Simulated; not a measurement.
# H4C: a trial structure relaxed, part 3 of 4

Where does H4C go from the start given, MgP4 type (P2_1/c, No. 14)?

DFT PBE, scalar-relativistic, plane waves, PAW. Earlier steps stand in the parts before.

## Step 4: The relaxation (candidate A)

Input file input.yaml:

```yaml
crystal:
  lattice:
    - [2.0099905333, -2.006717168, 0.0]
    - [2.0099905333, 2.006717168, 0.0]
    - [-0.1695775151, 0.0, 4.3950887685]
  atoms:
    - { symbol: H, position: [0.0, 0.5, 0.0] }
    - { symbol: H, position: [0.5, 0.0, 0.0] }
    - { symbol: H, position: [0.9898267732, 0.9898267732, 0.7484712009] }
    - { symbol: H, position: [0.0101732268, 0.0101732268, 0.2515287991] }
    - { symbol: C, position: [0.0, 0.0, 0.0] }
basis:
  ecutwfc: 420
kpoints:
  mp_grid: { grid: [14, 14, 8] }
hamiltonian:
  xc: pbe
scf:
  occupations: { method: gaussian, width: 0.1 }
output:
  forces: true
  stress: true
  eigenvalues: true
relax:
  adjacent_minimum: "off"
  f_tol: 0.01
  max_steps: 80
  cell: { stress_tol: 0.05 }
```

Command:

```bash
> dft run input.yaml --threads 1 --pin off --max-ram 2560MiB --backend cpu --events-out ev --progress --plain --runs-dir out
```

Standard output:

```text
Warning: RAYON_NUM_THREADS=1 ignored (pool sized by the plan → 1); use --threads N
Engine: dft, aarch64-unknown-linux-gnu
Pseudopotentials: kind: paw
Pseudopotential: H, paw, valence charge 1, recommended cutoff 420 eV (normal), H.paw
Pseudopotential: C, paw, valence charge 4, recommended cutoff 420 eV (normal), C.paw
Functional definition: PBE
  parameter kappa = 0.804
  parameter beta = 0.06672455060314922
  exchange = pbe_x(kappa = kappa, mu = beta*pi^2/3)
  correlation = pbe_c(beta = beta)
Crystal: 5 atoms, lattice volume = 35.455 Å³
Basis set: ecut = 420 eV, 695 PW (Γ), exchange–correlation on 40×40×60 points (8 copies of the dense FFT grid, shifted against one another)
Bands: 9, of which v1, the nominal top of the filled ones, is band 4 counted from 1 (3 counted from 0)
Symmetry: 4 space group operations
Space group: C2/m (ITA 12), of the structure as read, at distance tolerance 3.3e-5 Å
k-points: 429 of 1568
Non-local potential: H, projectors of the file, l = 0: 2, l = 1: 1
Non-local potential: C, projectors of the file, l = 0: 2, l = 1: 2, l = 2: 1
PAW form: soft (Blöchl's): semilocal exchange-correlation on the pseudo side does not see the compensation charge
PAW one-centre angular grid: H, 110 points (default); XC on 64 Gauss nodes
PAW one-centre angular grid: C, 110 points (default); XC on 64 Gauss nodes
Initial density: superposition of atomic densities (neutral atoms: chi_scale 0, normalization atom), corrected by the library's trained network
Initial wavefunctions: pseudopotential atomic-orbital guess
Functional: x = pbe(κ = 0.804, μ = 0.2195149727645171), c = pbe(β = 0.06672455060314922)
SCF iter   1: F=—  HF=-311.680450 eV  |F-HF|=—  |Δ(HF+E_count)|=         —  Δρ=7.11e-3  dr2=1.18e-2  ethr=1.77e-3  ⟨swp⟩=4.3  Hψ=24106  notcnv=0
preconditioner: auto → LDOS  [metal: Δε(μ)=0.040 eV  Ē_g=14.961 eV  σ=0.100 eV  W_gap=0.22  n_scr=2 (ndim 8)  ℏωp=17.6 eV  f_vac=0.100  D(μ)=0.53/eV (n_scr^D=2)  β→1.0]
SCF iter   2: F=—  HF=-311.690360 eV  |F-HF|=—  |Δ(HF+E_count)|=   9.91e-3  Δρ=2.06e-3  dr2=1.29e-3  ethr=1.48e-4  ⟨swp⟩=2.9  Hψ=10403  notcnv=0  defer=370
SCF iter   3: F=—  HF=-311.690586 eV  |F-HF|=—  |Δ(HF+E_count)|=   2.25e-4  Δρ=7.27e-4  dr2=1.65e-4  ethr=1.62e-5  ⟨swp⟩=2.2  Hψ=5105  notcnv=0  defer=370
SCF iter   4: F=—  HF=-311.690576 eV  |F-HF|=—  |Δ(HF+E_count)|=   1.01e-5  Δρ=2.33e-4  dr2=1.75e-5  ethr=2.06e-6  ⟨swp⟩=2.2  Hψ=4911  notcnv=0  defer=370
SCF iter   5: F=—  HF=-311.690574 eV  |F-HF|=—  |Δ(HF+E_count)|=   1.66e-6  Δρ=6.29e-5  dr2=1.34e-6  ethr=2.19e-7  ⟨swp⟩=2.0  Hψ=4562  notcnv=0  defer=370
SCF iter   6: F=-311.690574 eV  HF=-311.690574 eV  |F-HF|=1.19e-8  |Δ(HF+E_count)|=   2.32e-8  Δρ=8.33e-6  dr2=2.31e-8  ethr=1.25e-9  ⟨swp⟩=6.4  Hψ=19502  notcnv=0
SCF 1 converged in 6 iterations: F = -311.690574 eV  dr2 = 2.31e-8
relax step   1: F+E_penalty+E_count = -311.69057390 eV  Δ(F+E_penalty+E_count) = +0.000e0 eV  max|allowed force component| = 5.393e-2 eV/Å  Δτ_max = 0.0000 Å  P = -0.023 GPa  Ω = 35.455 Å³  (6 SCF iters, dr2 threshold 1.00e-7 eV, accepted)
Crystal: 5 atoms, lattice volume = 35.615 Å³
Basis set: ecut = 420 eV, 699 PW (Γ), exchange–correlation on 40×40×60 points (8 copies of the dense FFT grid, shifted against one another)
Initial density: handed on by an earlier stage of this run
Initial wavefunctions: those handed on with the density
iter 1 solved again at ethr=1.39e-6 eV; its pass at ethr=3.10e-3 eV (dr2=1.11e-4 eV) is discarded
SCF iter   1: F=—  HF=-311.690478 eV  |F-HF|=—  |Δ(HF+E_count)|=         —  Δρ=7.41e-4  dr2=9.92e-5  ethr=1.39e-6  ⟨swp⟩=2.6  Hψ=30937  notcnv=0
preconditioner: auto → LDOS  [metal: Δε(μ)=0.069 eV  Ē_g=14.928 eV  σ=0.100 eV  W_gap=0.37  n_scr=2 (ndim 8)  ℏωp=17.6 eV  f_vac=0.141  D(μ)=0.49/eV (n_scr^D=2)  β→1.0]
SCF iter   2: F=—  HF=-311.690485 eV  |F-HF|=—  |Δ(HF+E_count)|=   7.51e-6  Δρ=1.98e-4  dr2=1.91e-5  ethr=1.24e-6  ⟨swp⟩=2.3  Hψ=5431  notcnv=0
SCF iter   3: F=—  HF=-311.690483 eV  |F-HF|=—  |Δ(HF+E_count)|=   2.40e-6  Δρ=7.23e-5  dr2=1.41e-6  ethr=2.38e-7  ⟨swp⟩=2.4  Hψ=5505  notcnv=0
SCF iter   4: F=-311.690483 eV  HF=-311.690483 eV  |F-HF|=1.39e-8  |Δ(HF+E_count)|=   2.60e-7  Δρ=2.80e-5  dr2=1.52e-7  ethr=4.39e-9  ⟨swp⟩=5.3  Hψ=18705  notcnv=0
SCF 2 converged in 4 iterations: F = -311.690483 eV  dr2 = 1.52e-7
relax step   2: F+E_penalty+E_count = -311.69048298 eV  Δ(F+E_penalty+E_count) = +9.092e-5 eV  max|allowed force component| = 2.783e-2 eV/Å  Δτ_max = 0.0052 Å  P = +0.019 GPa  Ω = 35.615 Å³  energy of the carried Pulay correction = -3.682e-4 eV  (4 SCF iters, dr2 threshold 3.51e-7 eV, accepted)
Crystal: 5 atoms, lattice volume = 36.033 Å³
Basis set: ecut = 420 eV, 701 PW (Γ), exchange–correlation on 40×40×60 points (8 copies of the dense FFT grid, shifted against one another)
iter 1 solved again at ethr=9.10e-6 eV; its pass at ethr=3.10e-3 eV (dr2=7.28e-4 eV) is discarded
SCF iter   1: F=—  HF=-311.689754 eV  |F-HF|=—  |Δ(HF+E_count)|=         —  Δρ=1.88e-3  dr2=6.74e-4  ethr=9.10e-6  ⟨swp⟩=2.4  Hψ=32466  notcnv=0
preconditioner: auto → LDOS  [metal: Δε(μ)=0.033 eV  Ē_g=14.886 eV  σ=0.100 eV  W_gap=0.18  n_scr=2 (ndim 8)  ℏωp=17.5 eV  f_vac=0.152  D(μ)=0.51/eV (n_scr^D=2)  β→1.0]
SCF iter   2: F=—  HF=-311.689795 eV  |F-HF|=—  |Δ(HF+E_count)|=   4.10e-5  Δρ=4.00e-4  dr2=9.25e-5  ethr=8.43e-6  ⟨swp⟩=1.8  Hψ=4847  notcnv=0
SCF iter   3: F=—  HF=-311.689789 eV  |F-HF|=—  |Δ(HF+E_count)|=   5.52e-6  Δρ=1.80e-4  dr2=8.91e-6  ethr=1.16e-6  ⟨swp⟩=2.6  Hψ=5628  notcnv=0
SCF iter   4: F=—  HF=-311.689792 eV  |F-HF|=—  |Δ(HF+E_count)|=   2.48e-6  Δρ=3.17e-5  dr2=4.93e-7  ethr=1.11e-7  ⟨swp⟩=2.8  Hψ=5675  notcnv=0
SCF iter   5: F=-311.689792 eV  HF=-311.689792 eV  |F-HF|=4.03e-10  |Δ(HF+E_count)|=   1.39e-7  Δρ=3.93e-6  dr2=9.92e-9  ethr=6.05e-10  ⟨swp⟩=5.5  Hψ=18991  notcnv=0
SCF 3 converged in 5 iterations: F = -311.689792 eV  dr2 = 9.92e-9
relax step   3: F+E_penalty+E_count = -311.68979197 eV  Δ(F+E_penalty+E_count) = +6.910e-4 eV  max|allowed force component| = 1.629e-2 eV/Å  Δτ_max = 0.0137 Å  P = +0.038 GPa  Ω = 36.033 Å³  energy of the carried Pulay correction = -1.319e-3 eV  (5 SCF iters, dr2 threshold 4.84e-8 eV, accepted)
Crystal: 5 atoms, lattice volume = 36.160 Å³
Basis set: ecut = 420 eV, 705 PW (Γ), exchange–correlation on 40×40×60 points (8 copies of the dense FFT grid, shifted against one another)
iter 1 solved again at ethr=2.45e-6 eV; its pass at ethr=3.10e-3 eV (dr2=1.96e-4 eV) is discarded
SCF iter   1: F=—  HF=-311.689555 eV  |F-HF|=—  |Δ(HF+E_count)|=         —  Δρ=6.09e-4  dr2=1.99e-4  ethr=2.45e-6  ⟨swp⟩=2.4  Hψ=30775  notcnv=0
preconditioner: auto → LDOS  [metal: Δε(μ)=0.022 eV  Ē_g=14.861 eV  σ=0.100 eV  W_gap=0.12  n_scr=2 (ndim 8)  ℏωp=17.5 eV  f_vac=0.147  D(μ)=0.50/eV (n_scr^D=2)  β→1.0]
SCF iter   2: F=—  HF=-311.689513 eV  |F-HF|=—  |Δ(HF+E_count)|=   4.17e-5  Δρ=2.40e-4  dr2=1.58e-5  ethr=2.45e-6  ⟨swp⟩=2.3  Hψ=5492  notcnv=0
SCF iter   3: F=—  HF=-311.689512 eV  |F-HF|=—  |Δ(HF+E_count)|=   8.78e-7  Δρ=9.51e-5  dr2=4.29e-6  ethr=1.97e-7  ⟨swp⟩=2.6  Hψ=5524  notcnv=0
SCF iter   4: F=-311.689512 eV  HF=-311.689512 eV  |F-HF|=4.14e-8  |Δ(HF+E_count)|=   4.08e-7  Δρ=6.59e-6  dr2=2.64e-8  ethr=1.27e-9  ⟨swp⟩=3.5  Hψ=16883  notcnv=0
SCF 4 converged in 4 iterations: F = -311.689512 eV  dr2 = 2.64e-8
relax step   4: F+E_penalty+E_count = -311.68951179 eV  Δ(F+E_penalty+E_count) = +2.802e-4 eV  max|allowed force component| = 2.367e-2 eV/Å  Δτ_max = 0.0027 Å  P = -0.140 GPa  Ω = 36.160 Å³  energy of the carried Pulay correction = -1.606e-3 eV  (4 SCF iters, dr2 threshold 1.02e-7 eV, accepted)
Crystal: 5 atoms, lattice volume = 36.121 Å³
iter 1 solved again at ethr=1.09e-6 eV; its pass at ethr=3.10e-3 eV (dr2=8.75e-5 eV) is discarded
SCF iter   1: F=—  HF=-311.689654 eV  |F-HF|=—  |Δ(HF+E_count)|=         —  Δρ=4.99e-4  dr2=9.08e-5  ethr=1.09e-6  ⟨swp⟩=2.3  Hψ=30782  notcnv=0
preconditioner: auto → LDOS  [metal: Δε(μ)=0.018 eV  Ē_g=14.882 eV  σ=0.100 eV  W_gap=0.10  n_scr=2 (ndim 8)  ℏωp=17.5 eV  f_vac=0.144  D(μ)=0.51/eV (n_scr^D=2)  β→1.0]
SCF iter   2: F=—  HF=-311.689635 eV  |F-HF|=—  |Δ(HF+E_count)|=   1.89e-5  Δρ=2.32e-4  dr2=1.68e-5  ethr=1.09e-6  ⟨swp⟩=2.4  Hψ=5520  notcnv=0
SCF iter   3: F=-311.689632 eV  HF=-311.689632 eV  |F-HF|=3.19e-8  |Δ(HF+E_count)|=   3.06e-6  Δρ=1.79e-5  dr2=1.15e-7  ethr=1.86e-9  ⟨swp⟩=4.3  Hψ=20872  notcnv=0
SCF 5 converged in 3 iterations: F = -311.689632 eV  dr2 = 1.15e-7
relax step   5: F+E_penalty+E_count = -311.68963167 eV  Δ(F+E_penalty+E_count) = -1.199e-4 eV  max|allowed force component| = 1.597e-3 eV/Å  Δτ_max = 0.0024 Å  P = +0.036 GPa  Ω = 36.121 Å³  energy of the carried Pulay correction = -1.518e-3 eV  (3 SCF iters, dr2 threshold 1.49e-7 eV, accepted)
Crystal: 5 atoms, lattice volume = 36.129 Å³
iter 1 solved again at ethr=8.07e-8 eV; its pass at ethr=3.10e-3 eV (dr2=6.46e-6 eV) is discarded
SCF iter   1: F=—  HF=-311.689623 eV  |F-HF|=—  |Δ(HF+E_count)|=         —  Δρ=2.18e-4  dr2=7.85e-6  ethr=8.07e-8  ⟨swp⟩=2.0  Hψ=30845  notcnv=0
preconditioner: auto → LDOS  [metal: Δε(μ)=0.023 eV  Ē_g=14.876 eV  σ=0.100 eV  W_gap=0.13  n_scr=2 (ndim 8)  ℏωp=17.5 eV  f_vac=0.143  D(μ)=0.50/eV (n_scr^D=2)  β→1.0]
SCF iter   2: F=—  HF=-311.689620 eV  |F-HF|=—  |Δ(HF+E_count)|=   3.22e-6  Δρ=4.17e-5  dr2=5.64e-7  ethr=8.07e-8  ⟨swp⟩=2.8  Hψ=5799  notcnv=0
SCF iter   3: F=—  HF=-311.689620 eV  |F-HF|=—  |Δ(HF+E_count)|=   6.36e-8  Δρ=9.41e-6  dr2=2.57e-8  ethr=7.06e-9  ⟨swp⟩=2.5  Hψ=5698  notcnv=0
SCF iter   4: F=-311.689620 eV  HF=-311.689620 eV  |F-HF|=2.56e-10  |Δ(HF+E_count)|=  1.00e-10  Δρ=1.52e-6  dr2=1.46e-9  ethr=8.00e-11  ⟨swp⟩=4.4  Hψ=11513  notcnv=0
SCF 6 converged in 4 iterations: F = -311.689620 eV  dr2 = 1.46e-9
relax step   6: F+E_penalty+E_count = -311.68961969 eV  Δ(F+E_penalty+E_count) = +1.198e-5 eV  max|allowed force component| = 3.483e-4 eV/Å  Δτ_max = 0.0017 Å  P = +0.001 GPa  Ω = 36.129 Å³  energy of the carried Pulay correction = -1.537e-3 eV  (4 SCF iters, dr2 threshold 6.40e-9 eV, accepted)
Initial wavefunctions: pseudopotential atomic-orbital guess (no wavefunctions were taken with the density)
iter 1 solved again at ethr=6.92e-8 eV; its pass at ethr=3.10e-3 eV (dr2=5.54e-6 eV) is discarded
SCF iter   1: F=—  HF=-311.690802 eV  |F-HF|=—  |Δ(HF+E_count)|=         —  Δρ=1.73e-4  dr2=6.96e-7  ethr=6.92e-8  ⟨swp⟩=3.1  Hψ=34493  notcnv=0
preconditioner: auto → LDOS  [metal: Δε(μ)=0.023 eV  Ē_g=14.877 eV  σ=0.100 eV  W_gap=0.13  n_scr=2 (ndim 8)  ℏωp=17.5 eV  f_vac=0.143  D(μ)=0.50/eV (n_scr^D=2)  β→1.0]
SCF iter   2: F=—  HF=-311.691262 eV  |F-HF|=—  |Δ(HF+E_count)|=   4.60e-4  Δρ=1.58e-5  dr2=1.00e-7  ethr=8.70e-9  ⟨swp⟩=2.0  Hψ=5600  notcnv=0
SCF iter   3: F=—  HF=-311.691262 eV  |F-HF|=—  |Δ(HF+E_count)|=   5.77e-8  Δρ=4.46e-6  dr2=5.03e-9  ethr=1.25e-9  ⟨swp⟩=2.6  Hψ=5722  notcnv=0
SCF iter   4: F=—  HF=-311.691262 eV  |F-HF|=—  |Δ(HF+E_count)|=   1.45e-8  Δρ=5.24e-7  dr2=1.61e-10  ethr=6.29e-11  ⟨swp⟩=2.7  Hψ=5695  notcnv=0
SCF iter   5: F=-311.691262 eV  HF=-311.691262 eV  |F-HF|=2.38e-11  |Δ(HF+E_count)|=  7.91e-10  Δρ=1.32e-7  dr2=1.71e-11  ethr=1.00e-12  ⟨swp⟩=4.4  Hψ=10759  notcnv=0
SCF 7 converged in 5 iterations: F = -311.691262 eV  dr2 = 1.71e-11
relax step   7: F+E_penalty+E_count = -311.69126221 eV  Δ(F+E_penalty+E_count) = -1.643e-3 eV  max|allowed force component| = 1.481e-3 eV/Å  Δτ_max = 0.0000 Å  P = +0.047 GPa  Ω = 36.129 Å³  stress off target by 6.97e-2 GPa  SCF on the basis re-selected at this cell (its energy is not comparable with the rows above)  (5 SCF iters)
basis re-selected at this cell: Δ(F+E_penalty+E_count) = -1.643e-3 eV, ΔP = +0.046 GPa vs the last step (what re-selecting the basis moved, of the pressure what is left beyond the Pulay correction that the steps carried, after the strain that the cell walked since its last selection, with what the two solves' SCF thresholds leave and, on support functions, any second-order correction that the steps lacked; it is no measure of the basis error at this ecutwfc). This SCF's stress stands 6.97e-2 GPa from its target on what of the cell is left free (relax.cell.stress_tol is 5.00e-2 GPa) and its largest allowed force component is 1.48e-3 eV/Å (relax.f_tol is 1.00e-2 eV/Å): not within both, so this SCF does not close the relaxation
Crystal: 5 atoms, lattice volume = 36.330 Å³
iter 1 solved again at ethr=2.96e-6 eV; its pass at ethr=3.10e-3 eV (dr2=2.37e-4 eV) is discarded
SCF iter   1: F=—  HF=-311.690905 eV  |F-HF|=—  |Δ(HF+E_count)|=         —  Δρ=1.15e-3  dr2=2.52e-4  ethr=2.96e-6  ⟨swp⟩=2.0  Hψ=31998  notcnv=0
preconditioner: auto → LDOS  [metal: Δε(μ)=0.033 eV  Ē_g=14.855 eV  σ=0.100 eV  W_gap=0.18  n_scr=2 (ndim 8)  ℏωp=17.4 eV  f_vac=0.152  D(μ)=0.51/eV (n_scr^D=2)  β→1.0]
SCF iter   2: F=—  HF=-311.690902 eV  |F-HF|=—  |Δ(HF+E_count)|=   3.12e-6  Δρ=1.64e-4  dr2=1.43e-5  ethr=2.96e-6  ⟨swp⟩=2.0  Hψ=5212  notcnv=0
SCF iter   3: F=—  HF=-311.690901 eV  |F-HF|=—  |Δ(HF+E_count)|=   4.29e-7  Δρ=5.04e-5  dr2=8.94e-7  ethr=1.78e-7  ⟨swp⟩=2.3  Hψ=5411  notcnv=0
SCF iter   4: F=—  HF=-311.690902 eV  |F-HF|=—  |Δ(HF+E_count)|=   8.75e-7  Δρ=2.09e-5  dr2=1.88e-7  ethr=1.12e-8  ⟨swp⟩=2.7  Hψ=5668  notcnv=0
SCF iter   5: F=-311.690902 eV  HF=-311.690902 eV  |F-HF|=2.53e-9  |Δ(HF+E_count)|=   1.46e-8  Δρ=1.66e-6  dr2=9.79e-10  ethr=1.52e-10  ⟨swp⟩=3.0  Hψ=13984  notcnv=0
SCF 8 converged in 5 iterations: F = -311.690902 eV  dr2 = 9.79e-10
relax step   8: F+E_penalty+E_count = -311.69090234 eV  Δ(F+E_penalty+E_count) = +3.599e-4 eV  max|allowed force component| = 3.960e-3 eV/Å  Δτ_max = 0.0090 Å  P = +0.013 GPa  Ω = 36.330 Å³  energy of the carried Pulay correction = -4.275e-4 eV  (5 SCF iters, dr2 threshold 1.21e-8 eV, accepted)
Crystal: 5 atoms, lattice volume = 36.389 Å³
iter 1 solved again at ethr=3.09e-7 eV; its pass at ethr=3.10e-3 eV (dr2=2.48e-5 eV) is discarded
SCF iter   1: F=—  HF=-311.690789 eV  |F-HF|=—  |Δ(HF+E_count)|=         —  Δρ=3.52e-4  dr2=2.66e-5  ethr=3.09e-7  ⟨swp⟩=2.0  Hψ=30789  notcnv=0
preconditioner: auto → LDOS  [metal: Δε(μ)=0.036 eV  Ē_g=14.850 eV  σ=0.100 eV  W_gap=0.20  n_scr=2 (ndim 8)  ℏωp=17.4 eV  f_vac=0.150  D(μ)=0.51/eV (n_scr^D=2)  β→1.0]
SCF iter   2: F=—  HF=-311.690785 eV  |F-HF|=—  |Δ(HF+E_count)|=   4.18e-6  Δρ=5.11e-5  dr2=1.33e-6  ethr=3.09e-7  ⟨swp⟩=2.0  Hψ=5264  notcnv=0
SCF iter   3: F=—  HF=-311.690785 eV  |F-HF|=—  |Δ(HF+E_count)|=   7.01e-7  Δρ=1.20e-5  dr2=8.92e-8  ethr=1.66e-8  ⟨swp⟩=2.1  Hψ=5128  notcnv=0
SCF iter   4: F=-311.690785 eV  HF=-311.690785 eV  |F-HF|=9.64e-10  |Δ(HF+E_count)|=   5.75e-8  Δρ=1.04e-6  dr2=6.67e-10  ethr=8.96e-11  ⟨swp⟩=5.9  Hψ=19310  notcnv=0
SCF 9 converged in 4 iterations: F = -311.690785 eV  dr2 = 6.67e-10
relax step   9: F+E_penalty+E_count = -311.69078526 eV  Δ(F+E_penalty+E_count) = +1.171e-4 eV  max|allowed force component| = 1.115e-3 eV/Å  Δτ_max = 0.0027 Å  P = -0.003 GPa  Ω = 36.389 Å³  energy of the carried Pulay correction = -5.500e-4 eV  (4 SCF iters, dr2 threshold 7.17e-9 eV, accepted)
Basis set: ecut = 420 eV, 701 PW (Γ), exchange–correlation on 40×40×64 points (8 copies of the dense FFT grid, shifted against one another)
iter 1 solved again at ethr=6.69e-8 eV; its pass at ethr=3.10e-3 eV (dr2=5.36e-6 eV) is discarded
SCF iter   1: F=—  HF=-311.690748 eV  |F-HF|=—  |Δ(HF+E_count)|=         —  Δρ=1.51e-4  dr2=3.69e-7  ethr=6.69e-8  ⟨swp⟩=3.1  Hψ=34670  notcnv=0
preconditioner: auto → LDOS  [metal: Δε(μ)=0.035 eV  Ē_g=14.851 eV  σ=0.100 eV  W_gap=0.20  n_scr=2 (ndim 8)  ℏωp=17.4 eV  f_vac=0.149  D(μ)=0.51/eV (n_scr^D=2)  β→1.0]
SCF iter   2: F=—  HF=-311.691358 eV  |F-HF|=—  |Δ(HF+E_count)|=   6.10e-4  Δρ=1.68e-5  dr2=1.63e-7  ethr=4.61e-9  ⟨swp⟩=2.1  Hψ=5636  notcnv=0
SCF iter   3: F=—  HF=-311.691358 eV  |F-HF|=—  |Δ(HF+E_count)|=   2.79e-7  Δρ=4.81e-6  dr2=8.34e-9  ethr=2.04e-9  ⟨swp⟩=2.3  Hψ=5207  notcnv=0
SCF iter   4: F=—  HF=-311.691358 eV  |F-HF|=—  |Δ(HF+E_count)|=   3.77e-7  Δρ=1.75e-6  dr2=1.93e-9  ethr=1.04e-10  ⟨swp⟩=2.5  Hψ=5450  notcnv=0
SCF iter   5: F=-311.691358 eV  HF=-311.691358 eV  |F-HF|=1.57e-11  |Δ(HF+E_count)|=   2.85e-9  Δρ=1.40e-7  dr2=1.68e-11  ethr=1.00e-12  ⟨swp⟩=3.2  Hψ=14199  notcnv=0
SCF 10 converged in 5 iterations: F = -311.691358 eV  dr2 = 1.68e-11
relax step  10: F+E_penalty+E_count = -311.69135850 eV  Δ(F+E_penalty+E_count) = -5.732e-4 eV  max|allowed force component| = 4.229e-4 eV/Å  Δτ_max = 0.0000 Å  P = +0.004 GPa  Ω = 36.389 Å³  stress off target by 3.45e-2 GPa  SCF on the basis re-selected at this cell (its energy is not comparable with the rows above)  (5 SCF iters)
basis re-selected at this cell: Δ(F+E_penalty+E_count) = -5.732e-4 eV, ΔP = +0.008 GPa vs the last step (what re-selecting the basis moved, of the pressure what is left beyond the Pulay correction that the steps carried, after the strain that the cell walked since its last selection, with what the two solves' SCF thresholds leave and, on support functions, any second-order correction that the steps lacked; it is no measure of the basis error at this ecutwfc). The dense FFT grid was sized anew with the basis: this SCF ran on 20×20×32 points, the steps before it on 20×20×30, so part of this shift can come from that change (see relax.cell in the input reference). This SCF's stress stands 3.45e-2 GPa from its target on what of the cell is left free (relax.cell.stress_tol is 5.00e-2 GPa) and its largest allowed force component is 4.23e-4 eV/Å (relax.f_tol is 1.00e-2 eV/Å): within both
SCF converged after 5 iterations
Free energy (F): -311.691358 eV
Harris-Foulkes:  -311.691358 eV  (|F-HF|=1.57e-11)
Internal energy: -311.688817 eV  (E = F + TS)
E sigma→0 (E₀):  -311.690088 eV
Entropy (-TS):   -0.002542 eV (-0.508 meV/atom)
Fermi energy:    1.987477 eV
--- Per-component energies (eV) ---
  E_band       = -49.540695
  E_kinetic    = 143.534337
  E_local      = -315.785980  (includes V_loc(G=0)·N_el)
  E_nonlocal   = 32.685374
  E_hartree    = 102.035747
  E_xc         = -83.302002
  E_vxc        = -105.085448  (∫ρ·V_xc dr)
  E_paw        = -101.079529  (= ΣΔE_a)
  E_vpaw       = -8.955873  (= ΣTr[D̂ρ^β])
  E_aug_tail   = -0.004663  (compensation charges beyond the density's cutoff)
  E_ewald      = -89.772102
  E_smearing   = -0.002542  (= −TS)
  E_closure    = -0.000000  (closes the sum)
  Σ components = -311.691358   (vs F -311.691358, Δ=0.00e0)
--- Forces (eV/Å), atoms counted from 1 ---
  atom   1  H      0.00000000     0.00000000     0.00000000
  atom   2  H      0.00000000     0.00000000     0.00000000
  atom   3  H      0.00010466     0.00000000    -0.00042290
  atom   4  H     -0.00010466     0.00000000     0.00042290
  atom   5  C      0.00000000     0.00000000    -0.00000000
  max |Σ_I F_I| component: 7.20e-30 eV/Å
--- Stress (GPa, compression-positive) ---
       -0.007913       0.000000       0.016998
        0.000000      -0.007464       0.000000
        0.016998       0.000000       0.027659
  P = ⅓ Tr σ = 0.0041 GPa (0.041 kbar)
--- Band table (eV; the first three rows and the last of 429) ---
  k-point 0: bands = ["-14.1925", "-6.9214", "0.5190", "1.6509", "1.6509", "3.0188", "5.3502", "11.8776", "17.4063"]
  k-point 1: bands = ["-14.1761", "-7.0404", "0.8291", "1.6540", "1.6541", "3.0222", "5.3455", "11.4186", "16.9554"]
  k-point 2: bands = ["-14.1356", "-7.3077", "1.6397", "1.6625", "1.6635", "3.0313", "5.3058", "10.3657", "15.6613"]
  k-point 428: bands = ["-10.1768", "-6.0745", "-5.7480", "-5.7479", "7.2666", "8.6890", "8.7085", "9.3902", "10.7572"]
--- Relaxed structure (8 steps of the walk, 8 accepted, 2 SCFs on fresh bases) ---
  F+E_penalty+E_count = -311.69135850 eV   max|allowed force component| = 4.229e-4 eV/Å   (the final SCF, on the basis selected at the relaxed cell)
  cell:  # Å, volume = 36.3885 Å³
    - [2.0113859001475665, -2.0115008933022867, 0.019626384862367684]
    - [2.0113859001475665, 2.0115008933022867, 0.019626384862367684]
    - [-0.12677976087826506, 0.0, 4.495719842157248]
  atoms:
    - { symbol: H, position: [7.047314121155779e-18, 0.5, 4.336808689942018e-19] }
    - { symbol: H, position: [0.5, 7.047314121155779e-18, 4.336808689942018e-19] }
    - { symbol: H, position: [0.9949738853751061, 0.9949738853751061, 0.7548405963086768] }
    - { symbol: H, position: [0.005026114624893963, 0.005026114624893963, 0.2451594036913234] }
    - { symbol: C, position: [7.55797638355393e-21, 7.55797638355393e-21, -1.0854136992924357e-19] }
```

It took 65 s on 1 thread of Arm Neoverse V2, shared host; peak memory 0.43 GiB.

The steps of the relaxation:

| step | E - E(step 1) (eV/cell) | largest force component (eV/Å) | pressure (GPa) | volume (Å³) |
| --- | --- | --- | --- | --- |
| 1 | 0.0000 | 0.0539 | -0.02 | 35.46 |
| 2 | 0.0001 | 0.0278 | 0.02 | 35.62 |
| 3 | 0.0008 | 0.0163 | 0.04 | 36.03 |
| 4 | 0.0011 | 0.0237 | -0.14 | 36.16 |
| 5 | 0.0009 | 0.0016 | 0.04 | 36.12 |
| 6 | 0.0010 | 0.0003 | 0.00 | 36.13 |
| 7 | -0.0007 | 0.0015 | 0.05 | 36.13 |
| 8 | -0.0003 | 0.0040 | 0.01 | 36.33 |
| 9 | -0.0002 | 0.0011 | 0.00 | 36.39 |
| 10 | -0.0008 | 0.0004 | 0.00 | 36.39 |

Step 1 is the start. Steps 7, 10 each repeat the geometry before them on a plane-wave basis chosen anew, so the energy can jump there without any move.

Lengths and angles in the start's conventional setting:

|  | before | after | change |
| --- | --- | --- | --- |
| a (Å) | 4.020 | 4.023 | +0.1 % |
| b (Å) | 4.013 | 4.023 | +0.2 % |
| c (Å) | 4.398 | 4.498 | +2.3 % |
| β (°) | 92.21 | 91.06 | -1.3 % |
| volume (Å³/atom) | 7.09 | 7.28 | +2.6 % |
| shortest distance (Å) | 1.105 | 1.102 | -0.3 % |
| space group (0.01 Å) | C2/m | C2/m | same |

The run keeps the 4 symmetry operations of the start, so it could not have lowered the symmetry.

(Continued in part 4 of 4.)
